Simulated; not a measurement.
# LaCrGe3 (P6_3/mmc): from the first guess to the electronic structure

Aim: bring LaCrGe3 (P6_3/mmc) to zero pressure, then compute its bands, density of states and charges.

Method: DFT PBE, scalar-relativistic, plane waves, PAW.

**Measured values to compare with.**

“Magnetic and structural properties of the intermetallic Ce(1-x)LaxCrGe3 series of compounds”, 2021, arxiv:2109.07366 reports, for a powder of LaCrGe3 at 5 K: lattice constant a 6.169 ± 0.001 Å; lattice constant c 5.752 ± 0.001 Å.

How close the calculation comes is told below.

## 1. The starting structure

It takes space group P6_3/mmc (No. 194, hexagonal). The conventional cell has a = 6.200 Å, b = 6.200 Å, c = 5.766 Å, α = 90.00°, β = 90.00°, γ = 120.00°. La (site symmetry -6m2) is surrounded by 12 Ge at 3.11 to 3.25 Å. Cr (site symmetry -3m) is surrounded by 6 Ge at 2.53 Å and 2 Cr at 2.88 Å. Ge (site symmetry mm2) has 2 Cr at 2.53 Å and 2 Ge at 2.60 Å as nearest neighbours.

Coordinates:

```
La Cr Ge
1.0
     6.20040    0.00000    0.00000
    -3.10020    5.36970    0.00000
     0.00000    0.00000    5.76600
La Cr Ge
2 2 6
Direct
  0.33333 0.66667 0.75000
  0.66667 0.33333 0.25000
  0.00000 0.00000 0.00000
  0.00000 0.00000 0.50000
  0.19335 0.38670 0.25000
  0.80665 0.19335 0.75000
  0.61330 0.80665 0.25000
  0.80665 0.61330 0.75000
  0.19335 0.80665 0.25000
  0.38670 0.19335 0.75000
```

The moments start at Cr 2.00 μB.

## 2. Relaxing cell and atoms

input.yaml reads:

```yaml
crystal:
  lattice:
    - [6.2004, 0.0, 0.0]
    - [-3.1002, 5.3697039136, 0.0]
    - [0.0, 0.0, 5.766]
  atoms:
    - { symbol: La, position: [0.3333333333, 0.6666666667, 0.75] }
    - { symbol: La, position: [0.6666666667, 0.3333333333, 0.25] }
    - { symbol: Cr, position: [0.0, 0.0, 0.0], spin: 2.0 }
    - { symbol: Cr, position: [0.0, 0.0, 0.5], spin: 2.0 }
    - { symbol: Ge, position: [0.19335, 0.3867, 0.25] }
    - { symbol: Ge, position: [0.80665, 0.19335, 0.75] }
    - { symbol: Ge, position: [0.6133, 0.80665, 0.25] }
    - { symbol: Ge, position: [0.80665, 0.6133, 0.75] }
    - { symbol: Ge, position: [0.19335, 0.80665, 0.25] }
    - { symbol: Ge, position: [0.3867, 0.19335, 0.75] }
basis:
  ecutwfc: 420
  ecutrho_ratio: 4
kpoints:
  mp_grid: { grid: [6, 6, 6] }
hamiltonian:
  xc: pbe
scf:
  occupations: { method: gaussian, width: 0.05 }
output:
  forces: true
  stress: true
  eigenvalues: true
  populations: true
magnetization:
  spin_polarized: true
relax:
  f_tol: 0.01
  max_steps: 60
  cell: { stress_tol: 0.04 }
```

Run with:

```bash
> dft run input.yaml --threads 2 --pin off --max-ram 5120MiB --backend cpu --events-out ev --progress --plain --runs-dir out
```

The program printed:

```text
Warning: RAYON_NUM_THREADS=2 ignored (pool sized by the plan → 2); use --threads N
La: projections on atomic orbitals take those of the free atom [Kr 4d10] 4f0 5s2 5p6 5d1 6s2, of charge +0.00 (hamiltonian.pseudopotentials.projection_atoms); the dataset's partial waves leave at most 1.9e-5 of an orbital's norm unspanned inside its sphere
Engine: dft, aarch64-unknown-linux-gnu
Pseudopotentials: kind: paw
Pseudopotential: La, paw, valence charge 11, recommended cutoff 420 eV (normal), La.paw
Pseudopotential: Cr, paw, valence charge 14, recommended cutoff 420 eV (normal), Cr.paw
Pseudopotential: Ge, paw, valence charge 14, recommended cutoff 420 eV (normal), Ge.paw
Functional definition: PBE
  parameter kappa = 0.804
  parameter beta = 0.06672455060314922
  exchange = pbe_x(kappa = kappa, mu = beta*pi^2/3)
  correlation = pbe_c(beta = beta)
Crystal: 10 atoms, lattice volume = 191.975 Å³
Basis set: ecut = 420 eV, 3769 PW (Γ), exchange–correlation on 90×90×80 points (8 copies of the dense FFT grid, shifted against one another)
Bands: 83, of which v1, the nominal top of the filled ones, is band 67 counted from 1 (66 counted from 0)
Symmetry: 24 space group operations
Space group: P63/mmc (ITA 194), of the structure as read, at distance tolerance 5.8e-5 Å
Magnetic group: BNS 194.263 (UNI 1493), of the structure as read, at distance tolerance 5.8e-5 Å
k-points: 28 of 216
Non-local potential: La, projectors of the file, l = 0: 3, l = 1: 2, l = 2: 2, l = 3: 3
Non-local potential: Cr, projectors of the file, l = 0: 3, l = 1: 2, l = 2: 3, l = 3: 1
Non-local potential: Ge, projectors of the file, l = 0: 2, l = 1: 2, l = 2: 3, l = 3: 1
PAW form: soft (Blöchl's): semilocal exchange-correlation on the pseudo side does not see the compensation charge
PAW one-centre angular grid: La, 590 points (default); XC on 64 Gauss nodes
PAW one-centre angular grid: Cr, 590 points (default); XC on 64 Gauss nodes
PAW one-centre angular grid: Ge, 590 points (default); XC on 64 Gauss nodes
Initial density: superposition of atomic densities (chi_scale 0.1, normalization cell, long waves kept (reshape's long-wave potential 0.00 eV rms))
Starting moments: Σ|m| = 4 μB on 2 of 10 sites
Initial wavefunctions: pseudopotential atomic-orbital guess
Functional: x = pbe(κ = 0.804, μ = 0.2195149727645171), c = pbe(β = 0.06672455060314922)
SCF iter   1: F=—  HF=-45014.130979 eV  |F-HF|=—  |Δ(HF+E_count)|=         —  Δρ=1.39e-1 (↑1.39e-1 ↓6.56e-2)  dr2=1.36e2  dr2_m=2.54e0  M=1.687 μB ∫|m|=1.890 μB  β_m=0.30  ethr=3.10e-3  ⟨swp⟩=5.9  Hψ=14736  notcnv=0
Mixer restart at iter 1: flushing history
preconditioner: auto → Kerker (q_TF=auto, 2.570 Å⁻¹)  [metal: Δε(μ)=0.026 eV  Ē_g=16.498 eV  σ=0.050 eV  W_gap=0.28  n_scr=58 (ndim 8)  ℏωp=28.6 eV  f_vac=0.000  D(μ)=6.03/eV (n_scr^D=46)]
spin=Collinear: Kerker preconditioning applied to the charge; magnetization (m = ρ↑ − ρ↓) channel mixes plain (no charge-response kernel on spin).
SCF iter   2: F=—  HF=-45028.828996 eV  |F-HF|=—  |Δ(HF+E_count)|=    1.47e1  Δρ=2.12e-2 (↑2.12e-2 ↓1.62e-2)  dr2=2.12e0  dr2_m=1.04e-1  M=2.627 μB ∫|m|=3.385 μB  β_m=0.29  ethr=3.10e-3  ⟨swp⟩=6.0  Hψ=13424  notcnv=0  defer=507
SCF iter   3: F=—  HF=-45028.955658 eV  |F-HF|=—  |Δ(HF+E_count)|=   1.27e-1  Δρ=1.49e-2 (↑1.49e-2 ↓1.18e-2)  dr2=9.56e-1  dr2_m=5.56e-2  M=2.584 μB ∫|m|=3.369 μB  β_m=0.56  ethr=1.58e-3  ⟨swp⟩=2.9  Hψ=6507  notcnv=0  defer=506
SCF iter   4: F=—  HF=-45029.808428 eV  |F-HF|=—  |Δ(HF+E_count)|=   8.53e-1  Δρ=7.85e-3 (↑7.85e-3 ↓5.51e-3)  dr2=4.51e-1  dr2_m=8.38e-3  M=2.510 μB ∫|m|=3.451 μB  β_m=0.65  ethr=7.14e-4  ⟨swp⟩=3.9  Hψ=9132  notcnv=0  defer=505
SCF iter   5: F=—  HF=-45030.058734 eV  |F-HF|=—  |Δ(HF+E_count)|=   2.50e-1  Δρ=5.29e-3 (↑5.29e-3 ↓2.57e-3)  dr2=2.64e-1  dr2_m=5.28e-3  M=2.493 μB ∫|m|=3.509 μB  β_m=0.69  ethr=3.36e-4  ⟨swp⟩=3.8  Hψ=6309  notcnv=0  defer=505
SCF iter   6: F=—  HF=-45030.087254 eV  |F-HF|=—  |Δ(HF+E_count)|=         —  Δρ=4.19e-3 (↑4.19e-3 ↓2.96e-3)  dr2=3.32e-2  dr2_m=2.12e-2  M=2.577 μB ∫|m|=3.760 μB  β_m=0.69  ethr=1.97e-4  ⟨swp⟩=4.0  Hψ=6807  notcnv=0  defer=521
Mixer restart at iter 6: flushing history
SCF iter   7: F=—  HF=-45030.082462 eV  |F-HF|=—  |Δ(HF+E_count)|=   4.79e-3  Δρ=3.19e-3 (↑1.57e-3 ↓3.19e-3)  dr2=8.21e-3  dr2_m=9.08e-3  M=2.605 μB ∫|m|=3.888 μB  β_m=0.84  ethr=2.48e-5  ⟨swp⟩=3.2  Hψ=6479  notcnv=0  defer=522
SCF iter   8: F=—  HF=-45030.085906 eV  |F-HF|=—  |Δ(HF+E_count)|=   3.44e-3  Δρ=2.66e-3 (↑2.66e-3 ↓6.25e-4)  dr2=1.02e-2  dr2_m=4.36e-3  M=2.645 μB ∫|m|=3.985 μB  β_m=0.92  ethr=6.13e-6  ⟨swp⟩=3.1  Hψ=9293  notcnv=0  defer=520
SCF iter   9: F=—  HF=-45030.084487 eV  |F-HF|=—  |Δ(HF+E_count)|=   1.42e-3  Δρ=4.40e-4 (↑4.40e-4 ↓4.40e-4)  dr2=2.88e-3  dr2_m=1.09e-5  M=2.666 μB ∫|m|=4.097 μB  β_m=0.88  ethr=6.13e-6  ⟨swp⟩=2.6  Hψ=9066  notcnv=0  defer=522
SCF iter  10: F=—  HF=-45030.084400 eV  |F-HF|=—  |Δ(HF+E_count)|=   8.70e-5  Δρ=1.11e-4 (↑1.11e-4 ↓9.95e-5)  dr2=7.43e-5  dr2_m=5.41e-6  M=2.667 μB ∫|m|=4.091 μB  β_m=0.79  ethr=2.15e-6  ⟨swp⟩=2.2  Hψ=6140  notcnv=0  defer=522
SCF iter  11: F=—  HF=-45030.084343 eV  |F-HF|=—  |Δ(HF+E_count)|=   5.68e-5  Δρ=1.06e-4 (↑1.06e-4 ↓3.29e-5)  dr2=3.09e-5  dr2_m=3.67e-6  M=2.667 μB ∫|m|=4.093 μB  β_m=0.77  ethr=5.55e-8  ⟨swp⟩=2.1  Hψ=7996  notcnv=0  defer=522
SCF iter  12: F=—  HF=-45030.084349 eV  |F-HF|=—  |Δ(HF+E_count)|=   5.90e-6  Δρ=9.12e-5 (↑9.12e-5 ↓2.36e-5)  dr2=2.84e-5  dr2_m=2.20e-6  M=2.668 μB ∫|m|=4.095 μB  β_m=0.86  ethr=2.31e-8  ⟨swp⟩=2.0  Hψ=7063  notcnv=0  defer=522
SCF iter  13: F=—  HF=-45030.084354 eV  |F-HF|=—  |Δ(HF+E_count)|=   4.40e-6  Δρ=8.96e-6 (↑4.96e-6 ↓8.96e-6)  dr2=3.61e-7  dr2_m=5.74e-8  M=2.669 μB ∫|m|=4.099 μB  β_m=0.93  ethr=2.12e-8  ⟨swp⟩=2.4  Hψ=5669  notcnv=0  defer=522
SCF iter  14: F=—  HF=-45030.084354 eV  |F-HF|=—  |Δ(HF+E_count)|=   6.05e-9  Δρ=2.87e-6 (↑1.55e-6 ↓2.87e-6)  dr2=1.72e-8  dr2_m=5.69e-9  M=2.669 μB ∫|m|=4.099 μB  β_m=0.97  ethr=2.69e-10  ⟨swp⟩=2.0  Hψ=8409  notcnv=0  defer=522
iter 15 did not close the SCF: its close was put off until two iterations running show no level that it waits for move by more than its bar (scf_convergence_deferred on its scf_iter line)
SCF iter  15: F=-45030.084354 eV  HF=-45030.084354 eV  |F-HF|=1.39e-9  |Δ(HF+E_count)|=  7.64e-10  Δρ=4.94e-7 (↑4.94e-7 ↓4.46e-7)  dr2=1.70e-9  dr2_m=3.34e-12  M=2.669 μB ∫|m|=4.099 μB  β_m=0.98  ethr=1.29e-11  ⟨swp⟩=11.3  Hψ=25685  notcnv=0
iter 16 did not close the SCF: its close was put off until two iterations running show no level that it waits for move by more than its bar (scf_convergence_deferred on its scf_iter line)
SCF iter  16: F=-45030.084354 eV  HF=-45030.084354 eV  |F-HF|=6.55e-11  |Δ(HF+E_count)|=  3.13e-10  Δρ=1.18e-7 (↑1.18e-7 ↓1.15e-7)  dr2=1.26e-10  dr2_m=1.13e-11  M=2.669 μB ∫|m|=4.099 μB  β_m=0.99  ethr=1.27e-12  ⟨swp⟩=1.0  Hψ=13345  notcnv=0
SCF iter  17: F=-45030.084354 eV  HF=-45030.084354 eV  |F-HF|=7.28e-12  |Δ(HF+E_count)|=  7.28e-12  Δρ=3.38e-8 (↑3.38e-8 ↓2.49e-8)  dr2=1.46e-11  dr2_m=9.87e-14  M=2.669 μB ∫|m|=4.099 μB  ethr=1.00e-12  ⟨swp⟩=1.0  Hψ=9584  notcnv=0
SCF 1 converged in 17 iterations: F = -45030.084354 eV  dr2 = 1.46e-11
relax step   1: F+E_penalty+E_count = -45030.08435360 eV  Δ(F+E_penalty+E_count) = +0.000e0 eV  max|allowed force component| = 3.075e-1 eV/Å  Δτ_max = 0.0000 Å  P = +0.242 GPa  Ω = 191.975 Å³  (17 SCF iters, dr2 threshold 1.00e-7 eV, accepted)
[... 17 lines left out ...]
relax step   2: F+E_penalty+E_count = -45030.10065349 eV  Δ(F+E_penalty+E_count) = -1.630e-2 eV  max|allowed force component| = 3.421e-2 eV/Å  Δτ_max = 0.0177 Å  P = -0.240 GPa  Ω = 193.032 Å³  energy of the carried Pulay correction = -1.969e-4 eV  (9 SCF iters, dr2 threshold 1.00e-6 eV, accepted)
[... 15 lines left out ...]
relax step   3: F+E_penalty+E_count = -45030.10309040 eV  Δ(F+E_penalty+E_count) = -2.437e-3 eV  max|allowed force component| = 4.415e-3 eV/Å  Δτ_max = 0.0023 Å  P = +0.006 GPa  Ω = 192.382 Å³  energy of the carried Pulay correction = -7.596e-5 eV  (10 SCF iters, dr2 threshold 1.00e-6 eV, accepted)
[... 13 lines left out ...]
relax step   4: F+E_penalty+E_count = -45030.10318021 eV  Δ(F+E_penalty+E_count) = -8.981e-5 eV  max|allowed force component| = 4.477e-3 eV/Å  Δτ_max = 0.0000 Å  P = +0.006 GPa  Ω = 192.382 Å³  stress off target by 2.40e-2 GPa  SCF on the basis re-selected at this cell (its energy is not comparable with the rows above)  (8 SCF iters)
basis re-selected at this cell: Δ(F+E_penalty+E_count) = -8.981e-5 eV, ΔP = +0.000 GPa vs the last step (what re-selecting the basis moved, of the pressure what is left beyond the Pulay correction that the steps carried, after the strain that the cell walked since its last selection, with what the two solves' SCF thresholds leave and, on support functions, any second-order correction that the steps lacked; it is no measure of the basis error at this ecutwfc). This SCF's stress stands 2.40e-2 GPa from its target on what of the cell is left free (relax.cell.stress_tol is 4.00e-2 GPa) and its largest allowed force component is 4.48e-3 eV/Å (relax.f_tol is 1.00e-2 eV/Å): within both
SCF converged after 8 iterations
Magnetization: 2.5832 μB (68.2916 up, 65.7084 down)
Absolute magnetization: 3.9648 μB (∫|ρ↑−ρ↓|, with the PAW one-centre terms)
Spin contamination: 0.2716 ħ² per cell (⟨S²⟩ above its minimum at these occupations)
Per-site moments (μB) at R_I (Å): [(-0.06282685056400121, 1.285216731548751), (-0.06282685056400134, 1.2852167315487508), (1.477053294085865, 1.0366801587556405), (1.4770532940858667, 1.0366801587556405), (-0.03572237533629843, 1.0366801587556405), (-0.03572237533629814, 1.0366801587556407), (-0.03572237533629821, 1.036680158755641), (-0.03572237533629817, 1.0366801587556411), (-0.035722375336298365, 1.0366801587556411), (-0.03572237533629798, 1.0366801587556407)]
Free energy (F): -45030.103180 eV
Harris-Foulkes:  -45030.103180 eV  (|F-HF|=0.00e0)
Internal energy: -45030.096029 eV  (E = F + TS)
E sigma→0 (E₀):  -45030.099604 eV
Entropy (-TS):   -0.007151 eV (-0.715 meV/atom)
Fermi energy:    13.396774 eV
--- Per-component energies (eV) ---
  E_band       = -989.907446
  E_kinetic    = 1744.585155
  E_local      = -17627.791467  (includes V_loc(G=0)·N_el)
  E_nonlocal   = 2863.189781
  E_hartree    = 7780.049057
  E_xc         = -1014.992842
  E_vxc        = -1044.127614  (∫ρ·V_xc dr)
  E_paw        = -25344.821341  (= ΣΔE_a)
  E_vpaw       = -2485.864149  (= ΣTr[D̂ρ^β])
  E_aug_tail   = 0.002680  (compensation charges beyond the density's cutoff)
  E_ewald      = -13430.317052
  E_smearing   = -0.007151  (= −TS)
  E_closure    = -0.000000  (closes the sum)
  Σ components = -45030.103180   (vs F -45030.103180, Δ=0.00e0)
--- Forces (eV/Å), atoms counted from 1 ---
  atom   1  La    -0.00000000     0.00000000     0.00000000
  atom   2  La    -0.00000000    -0.00000000     0.00000000
  atom   3  Cr     0.00000000     0.00000000    -0.00000000
  atom   4  Cr     0.00000000     0.00000000     0.00000000
  atom   5  Ge     0.00000000    -0.00447680     0.00000000
  atom   6  Ge     0.00387703    -0.00223840     0.00000000
  atom   7  Ge     0.00387703     0.00223840     0.00000000
  atom   8  Ge    -0.00000000     0.00447680     0.00000000
  atom   9  Ge    -0.00387703     0.00223840     0.00000000
  atom  10  Ge    -0.00387703    -0.00223840     0.00000000
  max |Σ_I F_I| component: 1.56e-17 eV/Å
--- Stress (GPa, compression-positive) ---
        0.021162       0.000000       0.000000
        0.000000       0.021162       0.000000
        0.000000       0.000000      -0.023968
  P = ⅓ Tr σ = 0.0061 GPa (0.061 kbar)
--- Band table (eV; the first three rows and the last of 56) ---
  k-point 0 ↑: bands = ["-58.8639", "-58.8500", "-30.2910", "-30.2540", "-30.2540", "-30.2379", "-30.2379", "-30.1436", "-19.3170", "-19.2963", "-11.3009", "-11.2916", "-11.2767", "-11.2767", "-11.2698", "-11.2698", "-11.2459", "-11.2310", "-11.2194", "-11.2164", "-11.2084", "-11.2084", "-11.2054", "-11.2054", "-11.2030", "-11.2030", "-11.2030", "-11.2030", "-11.1781", "-11.1686", "-11.1686", "-11.1595", "-11.1592", "-11.1592", "-11.1316", "-11.1316", "-11.1244", "-11.1244", "-11.1132", "-11.1112", "-3.2891", "-3.2891", "-3.2730", "-3.1484", "-3.1484", "-3.0908", "1.6333", "3.0384", "5.5032", "5.5032", "5.9175", "5.9175", "7.3994", "9.0826", "9.4971", "10.0102", "10.0102", "10.8407", "10.8407", "11.5428", "11.5428", "11.5917", "11.5917", "11.6809", "12.3816", "12.3816", "12.7643", "12.7643", "13.6744", "13.6744", "13.7393", "14.2238", "14.3996", "14.4300", "14.4300", "15.1139", "15.2578", "15.3962", "15.5079", "15.5079", "15.5436", "15.5652", "15.5652"]
[... 3 lines left out ...]
--- Relaxed structure (3 steps of the walk, 3 accepted, 1 SCFs on fresh bases) ---
  F+E_penalty+E_count = -45030.10318021 eV   max|allowed force component| = 4.477e-3 eV/Å   (the final SCF, on the basis selected at the relaxed cell)
  cell:  # Å, volume = 192.3820 Å³
    - [6.2084457916773825, 0.0, 0.0]
    - [-3.1042228958386913, 5.3766717736112035, 0.0]
    - [0.0, 0.0, 5.763257015677738]
  atoms:
    - { symbol: La, position: [0.33333333333333326, 0.6666666666666666, 0.7499999999999998] }
    - { symbol: La, position: [0.6666666666666667, 0.3333333333333332, 0.24999999999999994] }
    - { symbol: Cr, position: [-4.8603600446577864e-20, -1.2518480678924068e-19, 0.0] }
    - { symbol: Cr, position: [-4.860360044657788e-20, -1.251848067892407e-19, 0.4999999999999999] }
    - { symbol: Ge, position: [0.19148812624164774, 0.3829762524832955, 0.24999999999999994] }
    - { symbol: Ge, position: [0.8085118737583519, 0.19148812624164774, 0.7499999999999998] }
    - { symbol: Ge, position: [0.6170237475167042, 0.8085118737583519, 0.24999999999999994] }
    - { symbol: Ge, position: [0.8085118737583519, 0.6170237475167041, 0.7499999999999998] }
    - { symbol: Ge, position: [0.1914881262416478, 0.8085118737583519, 0.24999999999999994] }
    - { symbol: Ge, position: [0.3829762524832957, 0.19148812624164774, 0.7499999999999998] }
--- Löwdin populations: 10 sites ---
  site symbol       q [e]    m [muB]
     0     La     10.8204    -0.1307
     1     La     10.8204    -0.1307
     2     Cr     13.7420     1.6662
     3     Cr     13.7420     1.6662
     4     Ge     14.0989    -0.0817
     5     Ge     14.0989    -0.0817
     6     Ge     14.0989    -0.0817
     7     Ge     14.0989    -0.0817
     8     Ge     14.0989    -0.0817
     9     Ge     14.0989    -0.0817
  spilling = 0.002104 (of n_electrons = 134.000000)
```

It took 6.8 min on 2 threads of Arm Neoverse N1, shared host; peak memory 1.1 GiB.

The steps of the relaxation:

```tsv
step	energy from step 1 (meV/atom)	largest force component (eV/Å)	pressure (GPa)	volume (Å³/atom)
1	0.0	0.307	0.24	19.198
2	-1.6	0.034	-0.24	19.303
3	-1.9	0.004	0.01	19.238
4	-1.9	0.004	0.01	19.238
```

Step 1 is the start. Step 4 repeats the geometry before it on a plane-wave basis chosen anew for the final cell, which leaves the energy as it was.

In short: volume 19.238 Å³/atom, pressure 0.01 GPa, metallic, moments in the atoms' spheres La -0.06; Cr 1.48 μB.

[end of part 1 of 2]
